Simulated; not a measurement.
# TiAu (Pmma): further runs on one cell, part 2 of 2

Aim: for TiAu (Pmma) in the cell below, make these runs: field gradients and densities at the nuclei; the cell as listed in the source, atoms relaxed.

DFT LDA, scalar-relativistic, plane waves, PAW. The steps go on from the part before.

### 3 The cell as listed in the source

Input file input.yaml:

```yaml
crystal:
  lattice:
    - [-4.61507137, 0.0, 0.0]
    - [0.0, 0.0, -4.947513]
    - [0.0, -5.9103888, 0.0]
  atoms:
    - { symbol: Ti, position: [-0.25, -0.816847941, 0.0], spin: 0.33 }
    - { symbol: Ti, position: [-0.75, -0.183152059, 0.0], spin: 0.33 }
    - { symbol: Au, position: [-0.25, -0.3216158519, -0.2499997966] }
    - { symbol: Au, position: [-0.75, -0.6783841481, -0.2499997966] }
    - { symbol: Ti, position: [-0.25, -0.8168472323, 0.5], spin: -0.33 }
    - { symbol: Ti, position: [-0.75, -0.1831527677, 0.5], spin: -0.33 }
    - { symbol: Au, position: [-0.25, -0.3216158519, 0.2499997966] }
    - { symbol: Au, position: [-0.75, -0.6783841481, 0.2499997966] }
basis:
  ecutwfc: 420
  ecutrho_ratio: 4
kpoints:
  mp_grid: { grid: [10, 8, 8] }
hamiltonian:
  xc: lda
scf:
  occupations: { method: gaussian, width: 0.05 }
output:
  forces: true
  stress: true
  eigenvalues: true
  populations: true
  efg:
    contact_densities: true
    quadrupole_moments_barn: { Au: 0.547, Ti: 0.247 }
magnetization:
  spin_polarized: true
relax:
  f_tol: 0.01
  max_steps: 40
```

Run with:

```bash
$ dft run input.yaml --threads 2 --pin off --max-ram 5120MiB --backend cpu --events-out ev --progress --plain --runs-dir out
```

Standard output:

```text
Warning: output.stress: scf.convergence.dr2_threshold = 1e-7 eV (the SCF's general default) is looser than the 8e-10 eV advised for a printed stress (1e-10 eV for each atom of the cell: 8). What an SCF threshold leaves in a stress goes as its square root, and in the free energy as the threshold itself, and one threshold admits the most on a small cell: of the crystals measured, under no hybrid functional and no lock of the moments, on runs that ended without the residual-converged pass, on stresses that held no estimate of that error, the worst erred by over 100 MPa in a component at 1e-7 eV an atom and by under 5 at 1e-10. Every solve of this run answers to scf.convergence.dr2_threshold, and the tensor of one is reported: a single SCF on the reported geometry and on this run's grids (its basis.xc_grid and basis.ecutrho_ratio typed), with scf.convergence.dr2_threshold at 8e-10 eV or tighter, prints it and tightens no other solve. Else set scf.convergence.dr2_threshold to 8e-10 eV or tighter. The threshold is an SCF's pass mark: one that does not reach it within its budget of iterations ends unconverged, or closes short of it on a stop that the run arms, and scf.convergence.dr2_threshold's page says what that costs each kind of run
Warning: RAYON_NUM_THREADS=2 ignored (pool sized by the plan → 2); use --threads N
Au: output.efg is read without spin–orbit coupling, which moves field gradients at and beside such atoms by some per cent and up to a factor of two; PAW files take it under magnetization.noncollinear and magnetization.spin_orbit
Engine: dft, aarch64-unknown-linux-gnu
Pseudopotentials: kind: paw
Pseudopotential: Ti, paw, valence charge 12, recommended cutoff 420 eV (normal), Ti.paw
Pseudopotential: Au, paw, valence charge 19, recommended cutoff 420 eV (normal), Au.paw
Functional definition: SPW92
  exchange = slater_x
  correlation = pw_c
Crystal: 8 atoms, lattice volume = 134.953 Å³
Basis set: ecut = 420 eV, 2649 PW (Γ)
Bands: 76, of which v1, the nominal top of the filled ones, is band 62 counted from 1 (61 counted from 0)
Symmetry: 8 space group operations
Space group: Pmma (ITA 51), of the structure as read, at distance tolerance 5.1e-5 Å
Magnetic group: BNS 51.299 (UNI 397), of the structure as read, at distance tolerance 5.1e-5 Å
k-points: 150 of 640
Non-local potential: Ti, projectors of the file, l = 0: 3, l = 1: 2, l = 2: 3, l = 3: 1
Non-local potential: Au, projectors of the file, l = 0: 3, l = 1: 2, l = 2: 2, l = 3: 1
PAW form: soft (Blöchl's): semilocal exchange-correlation on the pseudo side does not see the compensation charge
PAW frozen core: Ti, regenerated for the run's functional, and the local potential with it (the file was generated under x = pbe(κ = 0.804, μ = 0.2195149727645171), c = pbe(β = 0.06672455060314922))
PAW frozen core: Au, regenerated for the run's functional, and the local potential with it (the file was generated under x = pbe(κ = 0.804, μ = 0.2195149727645171), c = pbe(β = 0.06672455060314922))
PAW one-centre angular grid: Ti, 590 points (default); XC on 64 Gauss nodes
PAW one-centre angular grid: Au, 590 points (default); XC on 64 Gauss nodes
Initial density: superposition of atomic densities (chi_scale 0.1, normalization cell, long waves kept (reshape's long-wave potential 0.01 eV rms))
Starting moments: Σ|m| = 1.32 μB on 4 of 8 sites
Starting magnetic order: antiferromagnet; a translation exchanges its spin sublattices: spin-degenerate at every k-point
Initial wavefunctions: pseudopotential atomic-orbital guess
Functional: x = slater, c = lda
WARN: the translation (0, 0, 0.5) carries every atom to within crystal.symmetry.tolerance of an atom of its element with the starting moment reversed, but both spin channels are solved: site 1 translated lies 7.09e-7 (fractional; 3.51e-6 Å) from site 5 (counted from 0 in this solve's list of atoms, which can differ from the deck's where the deck declares a space group, asks for a supercell or sets defects), and one channel is solved only where every such distance is under 5.68e-14 (fractional). A two-channel solve makes about twice the Hamiltonian applications of a one-channel solve. Where the deck types every atom, coordinates typed digit for digit as the partner's plus the translation, between 0 and 1 (0.2553 and 0.7553), lie under that distance; relaxed ones, or ones converted from Cartesian, may not. crystal.symmetry.spin_inversion_symmetry: false solves both channels without this notice (see the input reference for what else it changes)
SCF iter   1: F=—  HF=-61281.756548 eV  |F-HF|=—  |Δ(HF+E_count)|=         —  Δρ=1.46e-1 (↑1.46e-1 ↓1.46e-1)  dr2=2.28e2  dr2_m=1.18e-2  M=-0.000 μB ∫|m|=0.975 μB  β_m=0.30  ethr=3.10e-3  ⟨swp⟩=3.5  Hψ=64435  notcnv=0
Mixer restart at iter 1: flushing history
preconditioner: auto → Kerker (q_TF=auto, 2.690 Å⁻¹)  [metal: Δε(μ)=0.006 eV  Ē_g=4.835 eV  σ=0.050 eV  W_gap=0.06  n_scr=38 (ndim 8)  ℏωp=24.8 eV  f_vac=0.000  D(μ)=6.30/eV (n_scr^D=56)]
spin=Collinear: Kerker preconditioning applied to the charge; magnetization (m = ρ↑ − ρ↓) channel mixes plain (no charge-response kernel on spin).
SCF iter   2: F=—  HF=-61270.683259 eV  |F-HF|=—  |Δ(HF+E_count)|=    1.11e1  Δρ=5.80e-2 (↑5.80e-2 ↓5.80e-2)  dr2=4.27e1  dr2_m=1.16e-2  M=-0.000 μB ∫|m|=1.075 μB  β_m=0.39  ethr=3.10e-3  ⟨swp⟩=3.3  Hψ=50156  notcnv=0  defer=2026
SCF iter   3: F=—  HF=-61264.433508 eV  |F-HF|=—  |Δ(HF+E_count)|=    6.25e0  Δρ=1.86e-2 (↑1.86e-2 ↓1.86e-2)  dr2=3.01e0  dr2_m=1.36e-2  M=-0.000 μB ∫|m|=1.281 μB  β_m=0.61  ethr=3.10e-3  ⟨swp⟩=3.3  Hψ=39217  notcnv=0  defer=2039
SCF iter   4: F=—  HF=-61264.287711 eV  |F-HF|=—  |Δ(HF+E_count)|=   1.46e-1  Δρ=7.80e-3 (↑7.80e-3 ↓7.80e-3)  dr2=3.91e-1  dr2_m=2.72e-3  M=-0.000 μB ∫|m|=1.491 μB  β_m=0.63  ethr=2.43e-3  ⟨swp⟩=2.2  Hψ=47353  notcnv=0  defer=2006
SCF iter   5: F=—  HF=-61264.402100 eV  |F-HF|=—  |Δ(HF+E_count)|=   1.14e-1  Δρ=3.33e-3 (↑3.33e-3 ↓3.33e-3)  dr2=8.30e-2  dr2_m=1.51e-3  M=-0.000 μB ∫|m|=1.583 μB  β_m=0.81  ethr=3.16e-4  ⟨swp⟩=2.9  Hψ=42846  notcnv=0  defer=2006
SCF iter   6: F=—  HF=-61264.397326 eV  |F-HF|=—  |Δ(HF+E_count)|=         —  Δρ=3.16e-3 (↑3.16e-3 ↓3.16e-3)  dr2=2.64e-2  dr2_m=8.88e-3  M=-0.000 μB ∫|m|=1.902 μB  β_m=0.81  ethr=6.69e-5  ⟨swp⟩=2.0  Hψ=34916  notcnv=0  defer=2002
Mixer restart at iter 6: flushing history
SCF iter   7: F=—  HF=-61264.398268 eV  |F-HF|=—  |Δ(HF+E_count)|=   9.42e-4  Δρ=1.10e-3 (↑1.10e-3 ↓1.10e-3)  dr2=1.93e-3  dr2_m=1.03e-3  M=-0.000 μB ∫|m|=1.956 μB  β_m=0.85  ethr=2.13e-5  ⟨swp⟩=2.1  Hψ=38793  notcnv=0  defer=2000
SCF iter   8: F=—  HF=-61264.398328 eV  |F-HF|=—  |Δ(HF+E_count)|=   5.93e-5  Δρ=5.12e-4 (↑5.12e-4 ↓5.12e-4)  dr2=6.70e-4  dr2_m=2.53e-4  M=-0.000 μB ∫|m|=1.988 μB  β_m=0.91  ethr=1.56e-6  ⟨swp⟩=2.0  Hψ=39477  notcnv=0  defer=2000
SCF iter   9: F=—  HF=-61264.398135 eV  |F-HF|=—  |Δ(HF+E_count)|=   1.93e-4  Δρ=1.04e-4 (↑1.04e-4 ↓1.04e-4)  dr2=8.01e-5  dr2_m=6.36e-7  M=-0.000 μB ∫|m|=2.004 μB  β_m=0.96  ethr=5.40e-7  ⟨swp⟩=2.0  Hψ=35486  notcnv=0  defer=2000
SCF iter  10: F=—  HF=-61264.398133 eV  |F-HF|=—  |Δ(HF+E_count)|=   1.93e-6  Δρ=2.63e-5 (↑2.63e-5 ↓2.63e-5)  dr2=5.55e-6  dr2_m=3.56e-8  M=0.000 μB ∫|m|=2.004 μB  β_m=0.96  ethr=6.46e-8  ⟨swp⟩=2.0  Hψ=35550  notcnv=0  defer=2000
SCF iter  11: F=—  HF=-61264.398133 eV  |F-HF|=—  |Δ(HF+E_count)|=   3.95e-7  Δρ=1.44e-5 (↑1.44e-5 ↓1.44e-5)  dr2=2.33e-6  dr2_m=1.65e-9  M=0.000 μB ∫|m|=2.004 μB  β_m=0.98  ethr=4.47e-9  ⟨swp⟩=2.0  Hψ=31297  notcnv=0  defer=2000
SCF iter  12: F=-61264.398133 eV  HF=-61264.398133 eV  |F-HF|=1.38e-7  |Δ(HF+E_count)|=   1.82e-7  Δρ=5.08e-6 (↑5.08e-6 ↓5.08e-6)  dr2=1.72e-7  dr2_m=4.84e-9  M=0.000 μB ∫|m|=2.004 μB  ethr=1.88e-9  ⟨swp⟩=8.7  Hψ=97453  notcnv=0
SCF 1 converged in 12 iterations: F = -61264.398133 eV  dr2 = 1.72e-7
relax step   1: F+E_penalty+E_count = -61264.39813286 eV  Δ(F+E_penalty+E_count) = +0.000e0 eV  max|allowed force component| = 1.831e-1 eV/Å  Δτ_max = 0.0000 Å  (12 SCF iters, dr2 threshold 2.50e-6 eV, accepted)
[... 17 lines left out ...]
relax step   2: F+E_penalty+E_count = -61264.40061367 eV  Δ(F+E_penalty+E_count) = -2.481e-3 eV  max|allowed force component| = 1.237e-1 eV/Å  Δτ_max = 0.0561 Å  (9 SCF iters, dr2 threshold 2.09e-6 eV, accepted)
[... 13 lines left out ...]
relax step   3: F+E_penalty+E_count = -61264.41036291 eV  Δ(F+E_penalty+E_count) = -9.749e-3 eV  max|allowed force component| = 1.754e-3 eV/Å  Δτ_max = 0.0251 Å  (9 SCF iters, dr2 threshold 9.56e-7 eV, accepted)
[... 7 lines left out ...]
relax step   4: F+E_penalty+E_count = -61264.41036292 eV  Δ(F+E_penalty+E_count) = -9.895e-9 eV  max|allowed force component| = 1.770e-3 eV/Å  Δτ_max = 0.0000 Å  (2 SCF iters, accepted)
SCF converged after 2 iterations
Magnetization: 0.0000 μB (62.0000 up, 62.0000 down)
Absolute magnetization: 1.8374 μB (∫|ρ↑−ρ↓|, with the PAW one-centre terms)
Spin contamination: 0.6132 ħ² per cell (⟨S²⟩ above its minimum at these occupations)
Per-site moments (μB) at R_I (Å): [(0.36898077030629206, 1.1608229670237387), (0.3689807703062923, 1.1608229670237389), (1.4071080896101231e-8, 1.1608229291856116), (1.4071080357580583e-8, 1.1608229291856116), (-0.3689804021025481, 1.1608229291856114), (-0.3689804021025481, 1.1608229291856114), (1.4071080845498735e-8, 1.1608229291856114), (1.4071080341832452e-8, 1.1608229291856114)]
Free energy (F): -61264.410363 eV
Harris-Foulkes:  -61264.410363 eV  (|F-HF|=3.70e-9)
Internal energy: -61264.399122 eV  (E = F + TS)
E sigma→0 (E₀):  -61264.404743 eV
Entropy (-TS):   -0.011241 eV (-1.405 meV/atom)
Fermi energy:    17.351993 eV
--- Per-component energies (eV) ---
  E_band       = -1583.763852
  E_kinetic    = 3502.040414
  E_local      = -10658.132911  (includes V_loc(G=0)·N_el)
  E_nonlocal   = 359.493269
  E_hartree    = 4473.941373
  E_xc         = -1297.571097
  E_vxc        = -1591.962929  (∫ρ·V_xc dr)
  E_paw        = -41681.011498  (= ΣΔE_a)
  E_vpaw       = -2143.090021  (= ΣTr[D̂ρ^β])
  E_aug_tail   = 0.005580  (compensation charges beyond the density's cutoff)
  E_ewald      = -15966.558926
  E_core_change = 3.394672  (= ΣΔE_core)
  E_smearing   = -0.011241  (= −TS)
  E_closure    = -0.000000  (closes the sum)
  Σ components = -61264.410363   (vs F -61264.410363, Δ=0.00e0)
--- Forces (eV/Å), atoms counted from 1 ---
  atom   1  Ti     0.00000000     0.00000000     0.00014964
  atom   2  Ti     0.00000000     0.00000000    -0.00014964
  atom   3  Au     0.00000000    -0.00000075     0.00176965
  atom   4  Au     0.00000000    -0.00000075    -0.00176965
  atom   5  Ti     0.00000000     0.00000000     0.00015090
  atom   6  Ti     0.00000000     0.00000000    -0.00015090
  atom   7  Au     0.00000000     0.00000075     0.00176965
  atom   8  Au     0.00000000     0.00000075    -0.00176965
  max |Σ_I F_I| component: 4.34e-19 eV/Å
--- Stress (GPa, compression-positive) ---
       -9.045148       0.000000       0.000000
        0.000000     -10.507181       0.000000
        0.000000       0.000000      -9.737891
  P = ⅓ Tr σ = -9.7634 GPa (-97.634 kbar)
--- PAW observables at the nuclei: V_zz in 10²¹ V/m², potentials from the cell's mean, atoms counted from 1 ---
  atom   1  Ti V_zz =    +0.832561   η = 0.9987   by run symmetry: allowed   C_q = +4.9724 MHz
            electrostatic potential = -2536.824803 V   contact ρ = 56419.261858 e/Å³   contact ρ_s (e/Å³): all electrons -0.136018, valence +0.512089
  atom   2  Ti V_zz =    +0.832561   η = 0.9987   by run symmetry: allowed   C_q = +4.9724 MHz
            electrostatic potential = -2536.824803 V   contact ρ = 56419.261858 e/Å³   contact ρ_s (e/Å³): all electrons -0.136018, valence +0.512089
  atom   3  Au V_zz =    +7.984323   η = 0.0131   by run symmetry: allowed   C_q = +105.6039 MHz
            electrostatic potential = -16457.435486 V   contact ρ = 13029038.854062 e/Å³   contact ρ_s (e/Å³): all electrons -0.000002, valence +0.000000
  atom   4  Au V_zz =    +7.984323   η = 0.0131   by run symmetry: allowed   C_q = +105.6039 MHz
            electrostatic potential = -16457.435486 V   contact ρ = 13029038.854062 e/Å³   contact ρ_s (e/Å³): all electrons -0.000002, valence +0.000000
  atom   5  Ti V_zz =    +0.832561   η = 0.9987   by run symmetry: allowed   C_q = +4.9724 MHz
            electrostatic potential = -2536.824807 V   contact ρ = 56419.261857 e/Å³   contact ρ_s (e/Å³): all electrons +0.136019, valence -0.512088
  atom   6  Ti V_zz =    +0.832561   η = 0.9987   by run symmetry: allowed   C_q = +4.9724 MHz
            electrostatic potential = -2536.824807 V   contact ρ = 56419.261857 e/Å³   contact ρ_s (e/Å³): all electrons +0.136019, valence -0.512088
  atom   7  Au V_zz =    +7.984323   η = 0.0131   by run symmetry: allowed   C_q = +105.6039 MHz
            electrostatic potential = -16457.435486 V   contact ρ = 13029038.854062 e/Å³   contact ρ_s (e/Å³): all electrons -0.000002, valence +0.000000
  atom   8  Au V_zz =    +7.984323   η = 0.0131   by run symmetry: allowed   C_q = +105.6039 MHz
            electrostatic potential = -16457.435486 V   contact ρ = 13029038.854062 e/Å³   contact ρ_s (e/Å³): all electrons -0.000002, valence +0.000000
--- Band table (eV; the first three rows and the last of 300) ---
  k-point 0 ↑: bands = ["-89.0918", "-89.0891", "-89.0885", "-89.0859", "-40.4248", "-40.4167", "-40.3940", "-40.3917", "-40.3838", "-40.3784", "-40.3652", "-40.3591", "-40.3580", "-40.3510", "-40.3013", "-40.2933", "-39.4019", "-39.3711", "-39.0669", "-39.0366", "-16.0655", "-16.0607", "-15.9728", "-15.9506", "-15.9317", "-15.8941", "-15.6982", "-15.6831", "-15.5903", "-15.5659", "-15.5377", "-15.5140", "8.5406", "10.7574", "10.9089", "11.0365", "11.0809", "11.1533", "11.2144", "11.3853", "11.6794", "11.6984", "12.0742", "12.3952", "12.7074", "12.8290", "12.8936", "13.0593", "13.3541", "13.4685", "13.4969", "13.5197", "13.9711", "14.4202", "14.4684", "15.6336", "15.9367", "16.1069", "16.2068", "16.3143", "17.0042", "17.0856", "17.1206", "17.3493", "17.3550", "17.6090", "18.1674", "18.9908", "19.1108", "19.3433", "19.3468", "19.5950", "19.7339", "19.7720", "20.0231", "20.1265"]
[... 3 lines left out ...]
--- Relaxed structure (4 steps of the walk, 4 accepted, 0 SCFs on fresh bases) ---
  F+E_penalty+E_count = -61264.41036292 eV   max|allowed force component| = 1.770e-3 eV/Å
  atoms:
    - { symbol: Ti, position: [-0.25, -0.8105676798095297, -2.239258744001485e-24] }
    - { symbol: Ti, position: [-0.7500000000000001, -0.18943232019047032, -2.239258744001485e-24] }
    - { symbol: Au, position: [-0.25, -0.3190482986696627, -0.2500000102924081] }
    - { symbol: Au, position: [-0.7500000000000001, -0.6809517013303373, -0.2500000102924081] }
    - { symbol: Ti, position: [-0.25, -0.8105676551100316, 0.5] }
    - { symbol: Ti, position: [-0.7500000000000001, -0.18943234488996843, 0.5] }
    - { symbol: Au, position: [-0.25, -0.3190482986696627, 0.2500000102924081] }
    - { symbol: Au, position: [-0.7500000000000001, -0.6809517013303373, 0.2500000102924081] }
--- Löwdin populations: 8 sites ---
  site symbol       q [e]    m [muB]
     0     Ti     11.8946     0.4648
     1     Ti     11.8946     0.4648
     2     Au     18.7023     0.0000
     3     Au     18.7023     0.0000
     4     Ti     11.8946    -0.4648
     5     Ti     11.8946    -0.4648
     6     Au     18.7023     0.0000
     7     Au     18.7023     0.0000
  spilling = 0.013003 (of n_electrons = 124.000000)
```

Wall time 16 min (2 threads of Arm Neoverse N1, shared host); peak memory 2 GiB.

Relaxation path:

```
step  energy from step 1 (meV/atom)  largest force component (eV/Å)
   1                            0.0                           0.183
   2                           -0.3                           0.124
   3                           -1.5                           0.002
   4                           -1.5                           0.002
```

Step 1 is the start.

Result: volume 16.869 Å³/atom, pressure -9.76 GPa, a metal on this mesh, moments in the atoms' spheres Ti 0.37, -0.37 μB.

```
site  Vzz (10²¹ V/m²)     η  isotope  CQ (MHz)
 Ti1            0.833  1.00     49Ti      4.97
 Ti2            0.833  1.00     49Ti      4.97
 Au3            7.984  0.01    197Au    105.60
 Au4            7.984  0.01    197Au    105.60
 Ti5            0.833  1.00     49Ti      4.97
 Ti6            0.833  1.00     49Ti      4.97
 Au7            7.984  0.01    197Au    105.60
 Au8            7.984  0.01    197Au    105.60
```

### 4 Results

The summary covers parts 1 to 2.

| quantity | value |
| --- | --- |
| largest field gradient | 6.66 × 10²¹ V/m² at Au3 |
| largest field gradient (listed cell) | 7.98 × 10²¹ V/m² at Au3 |
| pressure at the listed cell | -9.8 GPa |

At the listed cell this level shows -9.8 GPa: it wants a smaller volume, 15.76 against 16.87 Å³/atom. Spin–orbit coupling is left out, though the cell holds Au; in elements this heavy it can shift levels and gaps by tenths of an eV.
